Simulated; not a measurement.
# BaTiO3: energy against total moment, part 2 of 2

Wanted: the fixed-spin-moment curve of BaTiO3 at one geometry. BaTiO3 is taken in its deposited structure (space group R3m), 5 atoms in the cell. Source: COD entry 9016152, which need not be the ambient phase.

DFT PBE+U, PAW, plane waves, scalar-relativistic; U − J = 6.6 eV on Ti d.

**4. Total moment fixed at 4 μB**

The input, input.yaml:

```yaml
crystal:
  lattice:
    - [2.82736578, 1.6323804, 2.31839281]
    - [-2.82736578, 1.6323804, 2.31839281]
    - [0.0, -3.26476079, 2.31839281]
  atoms:
    - { symbol: Ba, position: [0.0, 0.0, 0.0] }
    - { symbol: Ti, position: [0.4845, 0.4845, 0.4845], spin: 4.0 }
    - { symbol: O, position: [0.5086, 0.5086, 0.0175] }
    - { symbol: O, position: [0.0175, 0.5086, 0.5086] }
    - { symbol: O, position: [0.5086, 0.0175, 0.5086] }
magnetization:
  spin_polarized: true
  initial_magnetization: 4
  spin_locking: { lock_magnetization: hard }
hamiltonian:
  xc: pbe
  pseudopotentials: { kind: paw }
  hubbard: { sites: [{ species: Ti, l: d, u_eff: 6.6 }] }
basis:
  ecutwfc: 420
kpoints:
  mp_grid: { grid: [5, 5, 5] }
scf:
  occupations: { method: fermi_dirac, width: 0.03 }
  lower_state_search: "off"
  max_iter: 150
output:
  forces: true
  stress: true
```

On the command line:

```console
dft run input.yaml --threads 2 --pin off --max-ram 5120MiB --backend cpu --events-out ev --progress --plain --runs-dir out
```

The program printed (excerpt; [...] marks lines left out):

```text
[... 16 lines as in an earlier run ...]
Bands: 27, of which v1, the nominal top of the filled ones, is band 20 counted from 1 (19 counted from 0)
[... 12 lines as in an earlier run ...]
Starting moments: Σ|m| = 4 μB on 1 of 5 sites
[... 2 lines as in an earlier run ...]
SCF iter   1: F=—  HF=-10144.482750 eV  |F-HF|=—  |Δ(HF+E_count)|=         —  Δρ=1.22e-1 (↑3.48e-2 ↓1.22e-1)  dr2=9.55e0  dr2_m=2.78e0  M=4.000 μB ∫|m|=4.001 μB  β_m=0.30  ethr=3.10e-3  ⟨swp⟩=10.9  Hψ=6539  notcnv=0
[...]
spin=Collinear: Kerker preconditioning applied to the charge; magnetization (m = ρ↑ − ρ↓) channel mixes plain (no charge-response kernel on spin).
[...]
Per-site moments (μB) at R_I (Å): [(0.05899979145566171, 1.1497410325298205), (1.1363720595683042, 0.7731902970260968), (0.5642437171215741, 0.7731902970260968), (0.5642437171215743, 0.7731902970260968), (0.5642437171215741, 0.7731902970260968)]
Free energy (F): -10145.524118 eV
[...]
E sigma→0 (E₀):  -10145.514210 eV
Entropy (-TS):   -0.019815 eV (-3.963 meV/atom)
Fermi energy:    12.513533 (↑ 15.529784, ↓ 9.497282) eV
[... 17 lines left out: energy terms ...]
--- Forces (eV/Å), atoms counted from 1 ---
  atom   1  Ba    -0.00000000    -0.00000000    -0.11629734
  atom   2  Ti     0.00000000     0.00000000     6.38894782
  atom   3  O      0.00000000     2.98624908    -2.09085404
  atom   4  O     -2.58616757    -1.49312454    -2.09085404
  atom   5  O      2.58616757    -1.49312454    -2.09085404
[...]
--- Stress (GPa, compression-positive) ---
       35.009602       0.000000       0.000000
        0.000000      35.009602      -0.000000
        0.000000      -0.000000      28.294857
  P = ⅓ Tr σ = 32.7714 GPa (327.714 kbar)
Occupation matrices written to <dir>
```

It took 6.1 s on 2 threads of Arm Neoverse V2, shared host; peak memory 0.42 GiB.

Site moments Ti2 1.14, O3 0.56, O4 0.56, O5 0.56 μB, total 4.00 μB; the free energy is 8393 meV per cell above that of step 2.

**5. Total moment fixed at 2 μB**

input.yaml: that of step 4 with these lines changed.

```diff
@@ -7,3 +7,3 @@
     - { symbol: Ba, position: [0.0, 0.0, 0.0] }
-    - { symbol: Ti, position: [0.4845, 0.4845, 0.4845], spin: 4.0 }
+    - { symbol: Ti, position: [0.4845, 0.4845, 0.4845], spin: 2.0 }
     - { symbol: O, position: [0.5086, 0.5086, 0.0175] }
@@ -13,3 +13,3 @@
   spin_polarized: true
-  initial_magnetization: 4
+  initial_magnetization: 2
   spin_locking: { lock_magnetization: hard }
```

On the command line:

```console
dft run input.yaml --threads 2 --pin off --max-ram 5120MiB --backend cpu --events-out ev --progress --plain --runs-dir out
```

The program printed (excerpt; [...] marks lines left out):

```text
[... 29 lines as in an earlier run ...]
Starting moments: Σ|m| = 2 μB on 1 of 5 sites
[... 2 lines as in an earlier run ...]
SCF iter   1: F=—  HF=-10149.578795 eV  |F-HF|=—  |Δ(HF+E_count)|=         —  Δρ=5.06e-2 (↑3.38e-2 ↓5.06e-2)  dr2=1.46e0  dr2_m=7.04e-1  M=2.000 μB ∫|m|=2.002 μB  β_m=0.30  ethr=3.10e-3  ⟨swp⟩=9.0  Hψ=5813  notcnv=0
[...]
[... 1 line as in an earlier run ...]
[...]
SCF iter  12: F=-10150.128670 eV  HF=-10150.128670 eV  |F-HF|=2.30e-9  |Δ(HF+E_count)|=   1.32e-8  Δρ=1.38e-6 (↑1.38e-6 ↓6.88e-7)  dr2=7.94e-10  dr2_m=2.55e-10  M=2.000 μB ∫|m|=2.006 μB  ethr=4.93e-11  ⟨swp⟩=2.4  Hψ=3520  notcnv=0
the last iteration of the SCF fills more bands at one k-point than at another: 20 at σ=↑ k=7 and 23 at σ=↑ k=0; 17 at σ=↓ k=0 and 20 at σ=↓ k=2 (a band counts as filled where it holds over half of its capacity, the bands of one level by their mean; [...]
Per-site moments (μB) at R_I (Å): [(0.02146408046227557, 1.1497410325298205), (0.6744365726900097, 0.7731902970260968), (0.24294377536213216, 0.7731902970260968), (0.24294377536213224, 0.7731902970260968), (0.242943775362132, 0.7731902970260968)]
Free energy (F): -10150.128670 eV
[...]
E sigma→0 (E₀):  -10150.120615 eV
Entropy (-TS):   -0.016111 eV (-3.222 meV/atom)
Fermi energy:    11.929655 (↑ 14.070815, ↓ 9.788496) eV
[...]
--- Forces (eV/Å), atoms counted from 1 ---
  atom   1  Ba    -0.00000000    -0.00000000    -0.14824772
  atom   2  Ti     0.00000000     0.00000000     4.66433739
  atom   3  O      0.00000000     1.77841551    -1.50534887
  atom   4  O     -1.54015301    -0.88920775    -1.50534887
  atom   5  O      1.54015301    -0.88920775    -1.50534887
[...]
--- Stress (GPa, compression-positive) ---
       20.002823      -0.000000       0.000000
       -0.000000      20.002823      -0.000000
        0.000000      -0.000000      16.295006
  P = ⅓ Tr σ = 18.7669 GPa (187.669 kbar)
Occupation matrices written to <dir>
```

Caution: the run may have ended on a state that is not the lowest.

It took 5.8 s on 2 threads of Arm Neoverse V2, shared host; peak memory 0.41 GiB.

Site moments Ti2 0.67, O3 0.24, O4 0.24, O5 0.24 μB, total 2.00 μB; the free energy is 3789 meV per cell above that of step 2.

**6. Usual moment scaled by 0.1, free total moment**

input.yaml: that of step 5 with these lines changed.

```diff
@@ -7,3 +7,3 @@
     - { symbol: Ba, position: [0.0, 0.0, 0.0] }
-    - { symbol: Ti, position: [0.4845, 0.4845, 0.4845], spin: 2.0 }
+    - { symbol: Ti, position: [0.4845, 0.4845, 0.4845], spin: 0.1 }
     - { symbol: O, position: [0.5086, 0.5086, 0.0175] }
@@ -13,4 +13,2 @@
   spin_polarized: true
-  initial_magnetization: 2
-  spin_locking: { lock_magnetization: hard }
 hamiltonian:
@@ -26,3 +24,2 @@
   lower_state_search: "off"
-  max_iter: 150
 output:
@@ -30 +27,5 @@
   stress: true
+  write_density: true
+  write_potential: true
+  elf: true
+  volumetric_format: npy
```

On the command line:

```console
dft run input.yaml --threads 2 --pin off --max-ram 5120MiB --backend cpu --events-out ev --progress --plain --runs-dir out
```

The program printed (excerpt; [...] marks lines left out):

```text
[... 28 lines as in an earlier run ...]
Starting moments: Σ|m| = 0.1 μB on 1 of 5 sites
[... 2 lines as in an earlier run ...]
SCF iter   1: F=—  HF=-10154.884067 eV  |F-HF|=—  |Δ(HF+E_count)|=         —  Δρ=3.56e-2 (↑3.56e-2 ↓3.18e-2)  dr2=4.30e0  dr2_m=5.23e-3  M=0.000 μB ∫|m|=0.041 μB  β_m=0.30  ethr=3.10e-3  ⟨swp⟩=8.3  Hψ=5563  notcnv=0
[...]
[... 1 line as in an earlier run ...]
[...]
spin-set hold released at iteration 8 (site moments contracting): the magnetisation degrees of freedom join the quasi-Newton model from the next iteration; the mixer history was flushed
[...]
SCF iter  16: F=-10153.917412 eV  HF=-10153.917412 eV  |F-HF|=6.73e-11  |Δ(HF+E_count)|=  3.17e-10  Δρ=3.05e-7 (↑3.05e-7 ↓1.76e-7)  dr2=1.14e-10  dr2_m=4.83e-12  M=0.000 μB ∫|m|=0.000 μB  ethr=8.76e-12  ⟨swp⟩=4.8  Hψ=5244  notcnv=0
[...]
WARN: the starting moments were not kept: the SCF closed with an absolute magnetisation of 4.5e-6 μB, where they sum to 0.1 μB in size (1 site). That is at most 0.1 of that sum. Measured as dr2_m measures the in/out step, that magnetisation stands 5.2e-12 eV from none, at or under the [...]
Absolute magnetization: 0.0000 μB (∫|ρ↑−ρ↓|, with the PAW one-centre terms)
Spin contamination: 0.0000 ħ² per cell (⟨S²⟩ above its minimum at these occupations)
Per-site moments (μB) at R_I (Å): [(3.5936950554248495e-8, 1.1497410325298205), (1.2273442820136076e-6, 0.7731902970260968), (-7.30590959700229e-7, 0.7731902970260968), (-7.305909596380589e-7, 0.7731902970260968), (-7.305909596959975e-7, 0.7731902970260968)]
Free energy (F): -10153.917412 eV
[...]
E sigma→0 (E₀):  -10153.917412 eV
Fermi energy:    12.069531 eV
[... 17 lines left out: energy terms ...]
--- Forces (eV/Å), atoms counted from 1 ---
  atom   1  Ba    -0.00000000    -0.00000000    -0.17594373
  atom   2  Ti     0.00000000     0.00000000     0.90804981
  atom   3  O      0.00000000     0.40488394    -0.24403238
  atom   4  O     -0.35063978    -0.20244197    -0.24403238
  atom   5  O      0.35063978    -0.20244197    -0.24403238
[...]
--- Stress (GPa, compression-positive) ---
        7.667378      -0.000000       0.000000
       -0.000000       7.667378      -0.000000
        0.000000      -0.000000       7.313641
  P = ⅓ Tr σ = 7.5495 GPa (75.495 kbar)
[... 5 lines left out: bands ...]
Occupation matrices written to <dir>
```

Run time: 9.3 s. Hardware: 2 threads of Arm Neoverse V2, shared host; peak memory 0.42 GiB.

Moments: Ti2 0.00 μB; total 0.00 μB per cell; the free energy is that of step 2 within 0.5 meV.

**7. The curve**

| M (μB/cell) | above lowest (meV/cell) | moments of Ti2 O3 O4 O5 (μB) | pressure (GPa) |
| --- | --- | --- | --- |
| 0.00 | 0 | 0.00 0.00 0.00 0.00 | 7.5 |
| 2.00 | 3789 | 0.67 0.24 0.24 0.24 | 18.8 |
| 4.00 | 8393 | 1.14 0.56 0.56 0.56 | 32.8 |

The 5 runs of this session took 33 s in all, from 2.9 s to 9.3 s each.

M (μB), meV per cell and a bar:
```
     0.00          0 
     2.00       3789 ##############
     4.00       8393 ##############################
```

**8. What came out**

The summary covers parts 1 to 2.

```
                       quantity                                    value
        lowest fixed-moment run  M = 0.00 μB, 0 meV above the lowest run
               free runs end at         0.00 μB (0 meV), 0.00 μB (0 meV)
cost of M = 0 (from this start)                           0 meV per cell
          cost of the largest M             8393 meV per cell at 4.00 μB
```

Among the fixed runs the energy is least at M = 0.00 μB. With the constraint off the moment settles at 0.00 μB, the lowest energy of all runs. The run at M = 2.00 μB reads as a saddle point, so a lower state may exist at that moment.
